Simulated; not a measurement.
# SrRu: from a guess to a relaxed structure, part 2 of 2

The task: take a trial cell of SrRu to zero force and stress.

DFT PBE, scalar-relativistic, plane waves, PAW. Earlier steps stand in the parts before.

### 4 Spin check on a coarse mesh

The input, input.yaml:

```yaml
crystal:
  lattice:
    - [5.8677310241, 0.0, 0.0]
    - [-2.9338655121, 5.0816041295, 0.0]
    - [0.0, 0.0, 5.3745988612]
  atoms:
    - { symbol: Sr, position: [0.6666666667, 0.3333333333, 0.5] }
    - { symbol: Sr, position: [0.3333333333, 0.6666666667, 0.5] }
    - { symbol: Sr, position: [0.0, 0.0, 0.0] }
    - { symbol: Ru, position: [0.0, 0.5, 0.0], spin: 1.0 }
    - { symbol: Ru, position: [0.5, 0.5, 0.0], spin: 1.0 }
    - { symbol: Ru, position: [0.5, 0.0, 0.0], spin: 1.0 }
basis:
  ecutwfc: 420
kpoints:
  mp_grid: { grid: [3, 3, 4] }
hamiltonian:
  xc: pbe
scf:
  occupations: { method: gaussian, width: 0.1 }
  lower_state_search: "off"
output:
  forces: true
  stress: true
  eigenvalues: true
  populations: true
magnetization:
  spin_polarized: true
```

The run is started by

```bash
$ dft run input.yaml --threads 1 --pin off --max-ram 2560MiB --backend cpu --events-out ev --progress --plain --runs-dir out
```

The program printed (excerpt; [...] marks lines left out):

```text
[...]
SCF converged after 52 iterations
Magnetization: 4.2635 μB (41.1317 up, 36.8683 down)
Absolute magnetization: 4.4913 μB (∫|ρ↑−ρ↓|, with the PAW one-centre terms)
Spin contamination: 0.0962 ħ² per cell (⟨S²⟩ above its minimum at these occupations)
[...]
        0.000000      -0.000000       0.232562
  P = ⅓ Tr σ = 1.2979 GPa (12.979 kbar)
--- Band table (eV; the first three rows and the last of 18) ---
[...]
--- Löwdin populations: 6 sites ---
  site symbol       q [e]    m [muB]
     0     Sr      8.7100    -0.0198
     1     Sr      8.7100    -0.0198
     2     Sr      8.6490     0.0100
     3     Ru     16.8341     1.4615
     4     Ru     16.8341     1.4615
     5     Ru     16.8341     1.4615
  spilling = 0.018316 (of n_electrons = 78.000000)
```

Run time: 1.9 min. Hardware: 1 thread of Arm Neoverse V1, shared host; peak memory 0.64 GiB.

By site:

```csv
atom,moment in the atom's sphere (μB),Löwdin electrons
Sr1,-0.01,8.71
Sr2,-0.01,8.71
Sr3,0.02,8.65
Ru4,1.32,16.83
Ru5,1.32,16.83
Ru6,1.32,16.83
```

The Löwdin counts miss 1.43 of the 78 electrons, which the atomic orbitals do not span, so they are no charges.

The same cell is solved with trial moments on Ru. The largest site moment that stays is 1.32 μB and the cell's total 4.26 μB. The workflow keeps spin only above 0.25 μB on a site, so spin is kept from here on.

### 5 Relaxation on the finer mesh

The end of the coarse run is made exact in the group found at a tolerance of 0.06 Å and reduced to its primitive cell.

The input, input.yaml:

```yaml
crystal:
  lattice:
    - [5.8677310241, 0.0, 0.0]
    - [-2.9338655121, 5.0816041295, 0.0]
    - [0.0, 0.0, 5.3745988612]
  atoms:
    - { symbol: Sr, position: [0.6666666667, 0.3333333333, 0.5] }
    - { symbol: Sr, position: [0.3333333333, 0.6666666667, 0.5] }
    - { symbol: Sr, position: [0.0, 0.0, 0.0] }
    - { symbol: Ru, position: [0.0, 0.5, 0.0], spin: 1.45 }
    - { symbol: Ru, position: [0.5, 0.5, 0.0], spin: 1.45 }
    - { symbol: Ru, position: [0.5, 0.0, 0.0], spin: 1.45 }
basis:
  ecutwfc: 420
kpoints:
  mp_grid: { grid: [6, 6, 8] }
hamiltonian:
  xc: pbe
scf:
  occupations: { method: gaussian, width: 0.1 }
output:
  forces: true
  stress: true
  eigenvalues: true
  populations: true
  write_density: true
  write_potential: true
  elf: true
  volumetric_format: npy
magnetization:
  spin_polarized: true
relax:
  adjacent_minimum: "off"
  f_tol: 0.01
  max_steps: 80
  cell: { stress_tol: 0.05 }
```

The run is started by

```bash
$ dft run input.yaml --threads 1 --pin off --max-ram 2560MiB --backend cpu --events-out ev --progress --plain --runs-dir out
```

The program printed:

```text
Warning: RAYON_NUM_THREADS=1 ignored (pool sized by the plan → 1); use --threads N
Engine: dft, aarch64-unknown-linux-gnu
Pseudopotentials: kind: paw
Pseudopotential: Sr, paw, valence charge 10, recommended cutoff 420 eV (normal), Sr.paw
Pseudopotential: Ru, paw, valence charge 16, recommended cutoff 420 eV (normal), Ru.paw
Functional definition: PBE
  parameter kappa = 0.804
  parameter beta = 0.06672455060314922
  exchange = pbe_x(kappa = kappa, mu = beta*pi^2/3)
  correlation = pbe_c(beta = beta)
Crystal: 6 atoms, lattice volume = 160.257 Å³
Basis set: ecut = 420 eV, 3173 PW (Γ), exchange–correlation on 80×80×72 points (8 copies of the dense FFT grid, shifted against one another)
Bands: 50, of which v1, the nominal top of the filled ones, is band 39 counted from 1 (38 counted from 0)
Symmetry: 24 space group operations
Space group: P6/mmm (ITA 191), of the structure as read, at distance tolerance 5.4e-5 Å
Magnetic group: BNS 191.233 (UNI 1463), of the structure as read, at distance tolerance 5.4e-5 Å
k-points: 35 of 288
Non-local potential: Sr, projectors of the file, l = 0: 3, l = 1: 2, l = 2: 2
Non-local potential: Ru, projectors of the file, l = 0: 3, l = 1: 2, l = 2: 2, l = 3: 1
PAW form: soft (Blöchl's): semilocal exchange-correlation on the pseudo side does not see the compensation charge
PAW one-centre angular grid: Sr, 110 points (default); XC on 64 Gauss nodes
PAW one-centre angular grid: Ru, 590 points (default); XC on 64 Gauss nodes
Initial density: superposition of atomic densities (chi_scale 0.1, normalization cell, long waves kept (reshape's long-wave potential 0.00 eV rms))
Starting moments: Σ|m| = 4.35 μB on 3 of 6 sites
Initial wavefunctions: pseudopotential atomic-orbital guess
Functional: x = pbe(κ = 0.804, μ = 0.2195149727645171), c = pbe(β = 0.06672455060314922)
SCF iter   1: F=—  HF=-28272.096368 eV  |F-HF|=—  |Δ(HF+E_count)|=         —  Δρ=7.70e-2 (↑7.70e-2 ↓6.48e-2)  dr2=6.14e1  dr2_m=1.26e-1  M=3.792 μB ∫|m|=3.906 μB  β_m=0.30  ethr=3.10e-3  ⟨swp⟩=11.3  Hψ=17893  notcnv=0
Mixer restart at iter 1: flushing history
preconditioner: auto → Kerker (q_TF=auto, 2.420 Å⁻¹)  [metal: Δε(μ)=0.002 eV  Ē_g=9.849 eV  σ=0.100 eV  W_gap=0.01  n_scr=28 (ndim 8)  ℏωp=20.3 eV  f_vac=0.000  D(μ)=10.43/eV (n_scr^D=106)]
spin=Collinear: Kerker preconditioning applied to the charge; magnetization (m = ρ↑ − ρ↓) channel mixes plain (no charge-response kernel on spin).
SCF iter   2: F=—  HF=-28266.889585 eV  |F-HF|=—  |Δ(HF+E_count)|=    5.21e0  Δρ=3.48e-2 (↑3.48e-2 ↓3.26e-2)  dr2=1.51e1  dr2_m=4.56e-2  M=3.794 μB ∫|m|=3.966 μB  β_m=0.43  ethr=3.10e-3  ⟨swp⟩=3.6  Hψ=8522  notcnv=0  defer=208
SCF iter   3: F=—  HF=-28263.934030 eV  |F-HF|=—  |Δ(HF+E_count)|=    2.96e0  Δρ=1.22e-2 (↑1.22e-2 ↓1.09e-2)  dr2=6.69e-1  dr2_m=2.80e-2  M=3.668 μB ∫|m|=3.923 μB  β_m=0.72  ethr=3.10e-3  ⟨swp⟩=3.9  Hψ=8278  notcnv=0  defer=223
SCF iter   4: F=—  HF=-28264.780407 eV  |F-HF|=—  |Δ(HF+E_count)|=   8.46e-1  Δρ=3.93e-3 (↑3.93e-3 ↓3.24e-3)  dr2=1.59e-1  dr2_m=1.86e-3  M=3.423 μB ∫|m|=3.775 μB  β_m=0.77  ethr=8.58e-4  ⟨swp⟩=3.3  Hψ=7576  notcnv=0  defer=228
SCF iter   5: F=—  HF=-28264.754948 eV  |F-HF|=—  |Δ(HF+E_count)|=         —  Δρ=3.65e-3 (↑2.40e-3 ↓3.65e-3)  dr2=2.04e-1  dr2_m=1.18e-3  M=3.350 μB ∫|m|=3.721 μB  β_m=0.77  ethr=2.04e-4  ⟨swp⟩=2.0  Hψ=4879  notcnv=0  defer=225
Mixer restart at iter 5: flushing history
SCF iter   6: F=—  HF=-28264.750628 eV  |F-HF|=—  |Δ(HF+E_count)|=   4.32e-3  Δρ=1.72e-3 (↑1.72e-3 ↓1.53e-3)  dr2=5.71e-2  dr2_m=1.10e-4  M=3.362 μB ∫|m|=3.735 μB  β_m=0.88  ethr=2.04e-4  ⟨swp⟩=2.0  Hψ=4905  notcnv=0  defer=225
SCF iter   7: F=—  HF=-28264.742113 eV  |F-HF|=—  |Δ(HF+E_count)|=   8.51e-3  Δρ=1.20e-3 (↑1.20e-3 ↓7.70e-4)  dr2=2.24e-2  dr2_m=1.92e-4  M=3.402 μB ∫|m|=3.774 μB  β_m=0.94  ethr=7.32e-5  ⟨swp⟩=2.3  Hψ=6104  notcnv=0  defer=224
SCF iter   8: F=—  HF=-28264.738179 eV  |F-HF|=—  |Δ(HF+E_count)|=   3.93e-3  Δρ=6.19e-4 (↑2.74e-4 ↓6.19e-4)  dr2=2.29e-3  dr2_m=1.18e-4  M=3.458 μB ∫|m|=3.830 μB  β_m=0.97  ethr=2.88e-5  ⟨swp⟩=1.8  Hψ=3844  notcnv=0  defer=225
SCF iter   9: F=—  HF=-28264.738252 eV  |F-HF|=—  |Δ(HF+E_count)|=   7.34e-5  Δρ=2.49e-4 (↑1.92e-4 ↓2.49e-4)  dr2=8.39e-4  dr2_m=3.88e-6  M=3.460 μB ∫|m|=3.838 μB  β_m=0.99  ethr=2.93e-6  ⟨swp⟩=2.0  Hψ=4780  notcnv=0  defer=224
SCF iter  10: F=—  HF=-28264.738320 eV  |F-HF|=—  |Δ(HF+E_count)|=   6.73e-5  Δρ=6.27e-5 (↑5.17e-5 ↓6.27e-5)  dr2=5.52e-5  dr2_m=1.21e-6  M=3.462 μB ∫|m|=3.842 μB  β_m=0.99  ethr=1.08e-6  ⟨swp⟩=2.0  Hψ=4388  notcnv=0  defer=224
SCF iter  11: F=—  HF=-28264.738333 eV  |F-HF|=—  |Δ(HF+E_count)|=   1.35e-5  Δρ=1.76e-5 (↑1.76e-5 ↓1.53e-5)  dr2=3.66e-6  dr2_m=9.90e-8  M=3.460 μB ∫|m|=3.842 μB  β_m=1.00  ethr=7.08e-8  ⟨swp⟩=2.0  Hψ=4695  notcnv=0  defer=224
SCF iter  12: F=—  HF=-28264.738334 eV  |F-HF|=—  |Δ(HF+E_count)|=   1.38e-6  Δρ=9.70e-6 (↑8.18e-6 ↓9.70e-6)  dr2=8.71e-7  dr2_m=1.11e-8  M=3.458 μB ∫|m|=3.843 μB  β_m=1.00  ethr=4.69e-9  ⟨swp⟩=2.1  Hψ=5822  notcnv=0  defer=224
SCF iter  13: F=—  HF=-28264.738335 eV  |F-HF|=—  |Δ(HF+E_count)|=   4.01e-8  Δρ=3.22e-6 (↑2.75e-6 ↓3.22e-6)  dr2=1.08e-7  dr2_m=2.08e-9  M=3.458 μB ∫|m|=3.843 μB  β_m=1.00  ethr=1.12e-9  ⟨swp⟩=2.0  Hψ=4728  notcnv=0  defer=224
SCF iter  14: F=—  HF=-28264.738335 eV  |F-HF|=—  |Δ(HF+E_count)|=   2.67e-8  Δρ=7.88e-7 (↑7.88e-7 ↓6.27e-7)  dr2=3.73e-9  dr2_m=2.93e-10  M=3.458 μB ∫|m|=3.843 μB  β_m=1.00  ethr=1.38e-10  ⟨swp⟩=2.1  Hψ=4622  notcnv=0  defer=219
iter 15 did not close the SCF: its close was put off until two iterations running show no level that it waits for move by more than its bar (scf_convergence_deferred on its scf_iter line)
SCF iter  15: F=-28264.738335 eV  HF=-28264.738335 eV  |F-HF|=1.27e-10  |Δ(HF+E_count)|=   4.91e-9  Δρ=2.46e-7 (↑2.46e-7 ↓2.23e-7)  dr2=2.02e-10  dr2_m=4.78e-11  M=3.458 μB ∫|m|=3.843 μB  β_m=1.00  ethr=4.78e-12  ⟨swp⟩=15.5  Hψ=24832  notcnv=0
iter 16 did not close the SCF: its close was put off until two iterations running show no level that it waits for move by more than its bar (scf_convergence_deferred on its scf_iter line)
SCF iter  16: F=-28264.738335 eV  HF=-28264.738335 eV  |F-HF|=8.00e-11  |Δ(HF+E_count)|=  6.73e-10  Δρ=1.54e-7 (↑8.88e-8 ↓1.54e-7)  dr2=1.36e-10  dr2_m=6.77e-12  M=3.458 μB ∫|m|=3.843 μB  β_m=1.00  ethr=1.00e-12  ⟨swp⟩=5.3  Hψ=18279  notcnv=0
SCF iter  17: F=-28264.738335 eV  HF=-28264.738335 eV  |F-HF|=1.09e-11  |Δ(HF+E_count)|=  5.82e-11  Δρ=3.23e-8 (↑2.98e-8 ↓3.23e-8)  dr2=2.67e-12  dr2_m=9.52e-13  M=3.458 μB ∫|m|=3.843 μB  ethr=1.00e-12  ⟨swp⟩=5.0  Hψ=15576  notcnv=0
SCF 1 converged in 17 iterations: F = -28264.738335 eV  dr2 = 2.67e-12
relax step   1: F+E_penalty+E_count = -28264.73833454 eV  Δ(F+E_penalty+E_count) = +0.000e0 eV  max|allowed force component| = 2.390e-17 eV/Å  Δτ_max = 0.0000 Å  P = +0.724 GPa  Ω = 160.257 Å³  (17 SCF iters, accepted)
[... 17 lines left out ...]
relax step   2: F+E_penalty+E_count = -28264.74598817 eV  Δ(F+E_penalty+E_count) = -7.654e-3 eV  max|allowed force component| = 4.934e-17 eV/Å  Δτ_max = 0.0000 Å  P = -0.329 GPa  Ω = 163.332 Å³  energy of the carried Pulay correction = -4.131e-4 eV  (8 SCF iters, dr2 threshold 6.00e-7 eV, accepted)
[... 13 lines left out ...]
relax step   3: F+E_penalty+E_count = -28264.74717403 eV  Δ(F+E_penalty+E_count) = -1.186e-3 eV  max|allowed force component| = 5.011e-17 eV/Å  Δτ_max = 0.0000 Å  P = -0.028 GPa  Ω = 162.392 Å³  energy of the carried Pulay correction = -2.973e-4 eV  (8 SCF iters, dr2 threshold 3.18e-7 eV, accepted)
[... 13 lines left out ...]
relax step   4: F+E_penalty+E_count = -28264.74719711 eV  Δ(F+E_penalty+E_count) = -2.308e-5 eV  max|allowed force component| = 5.860e-17 eV/Å  Δτ_max = 0.0000 Å  P = -0.001 GPa  Ω = 162.304 Å³  energy of the carried Pulay correction = -2.881e-4 eV  (8 SCF iters, dr2 threshold 6.93e-9 eV, accepted)
[... 11 lines left out ...]
relax step   5: F+E_penalty+E_count = -28264.74746943 eV  Δ(F+E_penalty+E_count) = -2.723e-4 eV  max|allowed force component| = 4.009e-17 eV/Å  Δτ_max = 0.0000 Å  P = -0.003 GPa  Ω = 162.304 Å³  stress off target by 7.97e-3 GPa  SCF on the basis re-selected at this cell (its energy is not comparable with the rows above)  (7 SCF iters)
basis re-selected at this cell: Δ(F+E_penalty+E_count) = -2.723e-4 eV, ΔP = -0.002 GPa vs the last step (what re-selecting the basis moved, of the pressure what is left beyond the Pulay correction that the steps carried, after the strain that the cell walked since its last selection, with what the two solves' SCF thresholds leave and, on support functions, any second-order correction that the steps lacked; it is no measure of the basis error at this ecutwfc). This SCF's stress stands 7.97e-3 GPa from its target on what of the cell is left free (relax.cell.stress_tol is 5.00e-2 GPa) and its largest allowed force component is 4.01e-17 eV/Å (relax.f_tol is 1.00e-2 eV/Å): within both
SCF converged after 7 iterations
Magnetization: 3.4782 μB (40.7391 up, 37.2609 down)
Absolute magnetization: 3.8745 μB (∫|ρ↑−ρ↓|, with the PAW one-centre terms)
Spin contamination: 0.0903 ħ² per cell (⟨S²⟩ above its minimum at these occupations)
Per-site moments (μB) at R_I (Å): [(-0.02231488183685335, 1.3096582513127188), (-0.02231488183685347, 1.3096582513127186), (0.009498150114572524, 1.2204357836862505), (1.1377127179922322, 1.2204357836862505), (1.137712717992232, 1.2204357836862505), (1.1377127179922317, 1.2204357836862505)]
Free energy (F): -28264.747469 eV
Harris-Foulkes:  -28264.747469 eV  (|F-HF|=4.73e-11)
Internal energy: -28264.711423 eV  (E = F + TS)
E sigma→0 (E₀):  -28264.729446 eV
Entropy (-TS):   -0.036047 eV (-6.008 meV/atom)
Fermi energy:    10.525934 eV
--- Per-component energies (eV) ---
  E_band       = -912.182817
  E_kinetic    = 2285.441878
  E_local      = -9224.990281  (includes V_loc(G=0)·N_el)
  E_nonlocal   = 1647.406216
  E_hartree    = 3186.600275
  E_xc         = -1087.735334
  E_vxc        = -1198.268491  (∫ρ·V_xc dr)
  E_paw        = -18471.300886  (= ΣΔE_a)
  E_vpaw       = -794.972857  (= ΣTr[D̂ρ^β])
  E_aug_tail   = -0.000557  (compensation charges beyond the density's cutoff)
  E_ewald      = -6600.132733
  E_smearing   = -0.036047  (= −TS)
  E_closure    = -0.000000  (closes the sum)
  Σ components = -28264.747469   (vs F -28264.747469, Δ=0.00e0)
--- Forces (eV/Å), atoms counted from 1 ---
  atom   1  Sr    -0.00000000     0.00000000    -0.00000000
  atom   2  Sr     0.00000000    -0.00000000     0.00000000
  atom   3  Sr     0.00000000    -0.00000000     0.00000000
  atom   4  Ru     0.00000000     0.00000000     0.00000000
  atom   5  Ru     0.00000000     0.00000000     0.00000000
  atom   6  Ru     0.00000000     0.00000000    -0.00000000
  max |Σ_I F_I| component: 9.25e-18 eV/Å
--- Stress (GPa, compression-positive) ---
       -0.000231      -0.000000      -0.000000
       -0.000000      -0.000231       0.000000
       -0.000000       0.000000      -0.007970
  P = ⅓ Tr σ = -0.0028 GPa (-0.028 kbar)
--- Band table (eV; the first three rows and the last of 70) ---
  k-point 0 ↑: bands = ["-61.4536", "-61.4283", "-61.4283", "-31.7637", "-31.5894", "-31.5894", "-31.4477", "-31.4477", "-31.4092", "-31.3860", "-31.3542", "-31.3542", "-24.5318", "-24.4129", "-23.6783", "-6.9553", "-6.9553", "-6.4843", "-6.4139", "-6.4139", "-6.3494", "-5.8472", "-5.8179", "-5.8179", "5.9176", "7.3977", "7.5943", "7.5943", "8.2921", "8.2937", "8.3034", "8.3034", "9.6422", "9.6422", "9.8238", "9.8238", "10.2519", "10.3045", "10.3045", "11.3286", "11.5187", "11.8671", "11.9619", "11.9619", "12.5865", "12.5865", "12.6642", "14.1045", "14.1045", "14.9670"]
[... 3 lines left out ...]
--- Relaxed structure (4 steps of the walk, 4 accepted, 1 SCFs on fresh bases) ---
  F+E_penalty+E_count = -28264.74746943 eV   max|allowed force component| = 4.009e-17 eV/Å   (the final SCF, on the basis selected at the relaxed cell)
  cell:  # Å, volume = 162.3043 Å³
    - [5.917264405751518, 2.911121739953961e-11, 1.1096100552010653e-33]
    - [-2.95863220290097, 5.124501296275689, -2.845377005778535e-34]
    - [1.0163569043169839e-33, -2.223280728193402e-34, 5.3525096600419015]
  atoms:
    - { symbol: Sr, position: [0.6666666666666667, 0.3333333333333333, 0.5] }
    - { symbol: Sr, position: [0.3333333333333333, 0.6666666666666667, 0.5] }
    - { symbol: Sr, position: [1.026017764579544e-34, 1.185034203992306e-34, 0.0] }
    - { symbol: Ru, position: [3.988800032677115e-69, 0.5, 5.345529420184391e-51] }
    - { symbol: Ru, position: [0.5, 0.5, 0.0] }
    - { symbol: Ru, position: [0.5, 4.4970283385676044e-69, 0.0] }
--- Löwdin populations: 6 sites ---
  site symbol       q [e]    m [muB]
     0     Sr      8.7037    -0.0319
     1     Sr      8.7037    -0.0319
     2     Sr      8.6664    -0.0281
     3     Ru     16.8525     1.2284
     4     Ru     16.8525     1.2284
     5     Ru     16.8525     1.2284
  spilling = 0.017549 (of n_electrons = 78.000000)
```

Run time: 3.9 min. Hardware: 1 thread of Arm Neoverse V1, shared host; peak memory 0.69 GiB.

The steps of the relaxation:

| step | energy from step 1 (eV/cell) | largest force component (eV/Å) | pressure (GPa) | volume (Å³) |
| --- | --- | --- | --- | --- |
| 1 | 0.0000 | 0.0000 | 0.72 | 160.26 |
| 2 | -0.0077 | 0.0000 | -0.33 | 163.33 |
| 3 | -0.0088 | 0.0000 | -0.03 | 162.39 |
| 4 | -0.0089 | 0.0000 | 0.00 | 162.30 |
| 5 | -0.0091 | 0.0000 | 0.00 | 162.30 |

Step 1 is the start. Step 5 repeats the geometry before it on a plane-wave basis chosen anew for that cell, so its energy need not be comparable with the rows above.

|  | before | after | change |
| --- | --- | --- | --- |
| a (Å) | 5.868 | 5.917 | +0.8 % |
| b (Å) | 5.868 | 5.917 | +0.8 % |
| c (Å) | 5.375 | 5.353 | -0.4 % |
| volume (Å³/atom) | 26.71 | 27.05 | +1.3 % |
| shortest distance (Å) | 2.934 | 2.959 | +0.8 % |
| space group (0.01 Å) | P6/mmm | P6/mmm | same |

The run keeps the 24 symmetry operations of the start, so it could not have lowered the symmetry.

Per atom:

```csv
atom,moment in the atom's sphere (μB),Löwdin electrons
Sr1,-0.02,8.70
Sr2,-0.02,8.70
Sr3,0.01,8.67
Ru4,1.14,16.85
Ru5,1.14,16.85
Ru6,1.14,16.85
```

The Löwdin counts miss 1.37 of the 78 electrons, which the atomic orbitals do not span, so they are no charges.

Density in a lattice plane of the grid's cell (edges 5.92 and 5.92 Å, at 0.000 of the third edge), which holds Sr and Ru.

Values in e/Å³, 12 rows by 12 columns:
```
 2.54  1.16  0.21  0.27  1.38  6.23  6.41  1.69  0.27  0.22  1.08  2.59
 0.63  0.21  0.17  0.28  0.69  1.32  0.69  0.28  0.17  0.21  0.63  1.08
 0.21  0.27  0.28  0.26  0.28  0.28  0.27  0.29  0.27  0.20  0.21  0.22
 0.75  1.38  0.69  0.28  0.21  0.28  0.69  1.38  0.76  0.27  0.17  0.27
 6.67  6.23  1.32  0.28  0.28  1.64  6.41  6.44  1.38  0.29  0.28  1.69
10.15  6.41  0.69  0.27  0.69  6.41 10.15  6.41  0.69  0.27  0.69  6.41
 6.67  1.69  0.28  0.29  1.38  6.44  6.41  1.64  0.28  0.28  1.32  6.23
 0.75  0.27  0.17  0.27  0.76  1.38  0.69  0.28  0.21  0.28  0.69  1.38
 0.21  0.22  0.21  0.20  0.27  0.29  0.27  0.28  0.28  0.26  0.28  0.27
 0.63  1.08  0.63  0.21  0.17  0.28  0.69  1.32  0.69  0.28  0.17  0.21
 2.54  2.59  1.08  0.22  0.27  1.69  6.41  6.23  1.38  0.27  0.21  1.16
 1.08  2.54  0.63  0.21  0.75  6.67 10.15  6.67  0.75  0.21  0.63  2.54
```
Columns run along the first of these edges and rows up along the second, over one cell in 12 and 12 even steps from the bottom left corner. Atoms in the plane (fractional): Sr at (0.00, 0.00), Ru at (0.00, 0.50), Ru at (0.50, 0.50), Ru at (0.50, 1.00).

ELF in the same plane.

Ten even steps from ' ' (0.00) to '@' (0.84):
```
--##@@%%--..::--++####++++####++--::..==@@@@##--
@@@@##--..::----++##%%%%##**==----....++@@@@@@@@
%%++::..::----::--++**++==--------....==%%@@@@@@
::....::------::::::::::::--------....::==++**==
..::::----------::::::------------::............
--------::::----====----::::--------::::::::::::
++****++--::::--==--::--==++****==------------==
%%%%####==::::----::--**##%%%%##++----------==##
++++####==::----::==**##++++####==::----::==**##
..==##**--::--::--**##==..==##**--::--::--**##==
++##**==::----::==####++++##**==::----::==####++
%%##==----------++##%%%%##**--::----::::==####%%
++==------------==****++==--::--==--::::--++****
--::::::::::::--------::::----====----::::------
..............::------------::::::----------::::
::==**++==::....--------::::::::::::------::....
%%@@@@@@%%==....--------==++**++--::----::..::++
@@@@@@@@@@++....----==**##%%%%##++----::..--##@@
----##@@@@==..::--++####++++####++--::..--%%@@##
  ::%%@@##::..::==####==..==####==::..::##@@%%::
```
Columns run along the first of these edges and rows up along the second, over one cell in 24 and 20 even steps from the bottom left corner. Atoms in the plane (fractional): Sr at (0.00, 0.00), Ru at (0.00, 0.50), Ru at (0.50, 0.50), Ru at (0.50, 1.00).

Both are smooth fields of the valence electrons: close to the nuclei they are not physical.

Spin density (up less down) in a lattice plane of the grid's cell (edges 5.92 and 5.92 Å, at 0.000 of the third edge), which holds Sr and Ru.

Ten even steps from '0' (0.00 e/Å³) to '9' (0.66 e/Å³):
```
000000002347743100000000
000000001245211000000000
000000000122100000000000
000000000000000000000000
000000000000000000000000
010000000000000110000000
221100000000112210000001
542210000012235410000013
775310000135764210000024
974100000147974100000147
742000001246753100001357
531000001453221000001224
210000001221100000000112
000000001100000000000001
000000000000000000000000
000000000000000000000000
000000000000122100000000
000000000011254210000000
000000000134774320000000
000000001357975310000000
```
Columns run along the first of these edges and rows up along the second, over one cell in 24 and 20 even steps from the bottom left corner. Atoms in the plane (fractional): Sr at (0.00, 0.00), Ru at (0.00, 0.50), Ru at (0.50, 0.50), Ru at (0.50, 1.00).

### 6 Results

The summary covers parts 1 to 2. Changes of volume or cell count from the first structure of part 1.

| quantity | value |
| --- | --- |
| symmetry at the end (tolerance 0.05 Å) | space group P6/mmm (No. 191) |
| conventional cell | a = 5.917 Å, b = 5.917 Å, c = 5.353 Å, α = 90.00°, β = 90.00°, γ = 120.00° |
| volume | 27.05 Å³/atom |
| energy over the elements | +0.67 eV/atom |
| gap on the mesh | none (metal) |
| total moment | 3.48 μB/cell |

**Reading.** The space group P6/mmm (No. 191) is kept, and the volume per atom grows by 43.3 % from the first guess. With a positive formation energy it can't be a ground state. No finished test with a distortion of lower symmetry is shown, so the end may be a saddle point. Other magnetic orders were not searched.
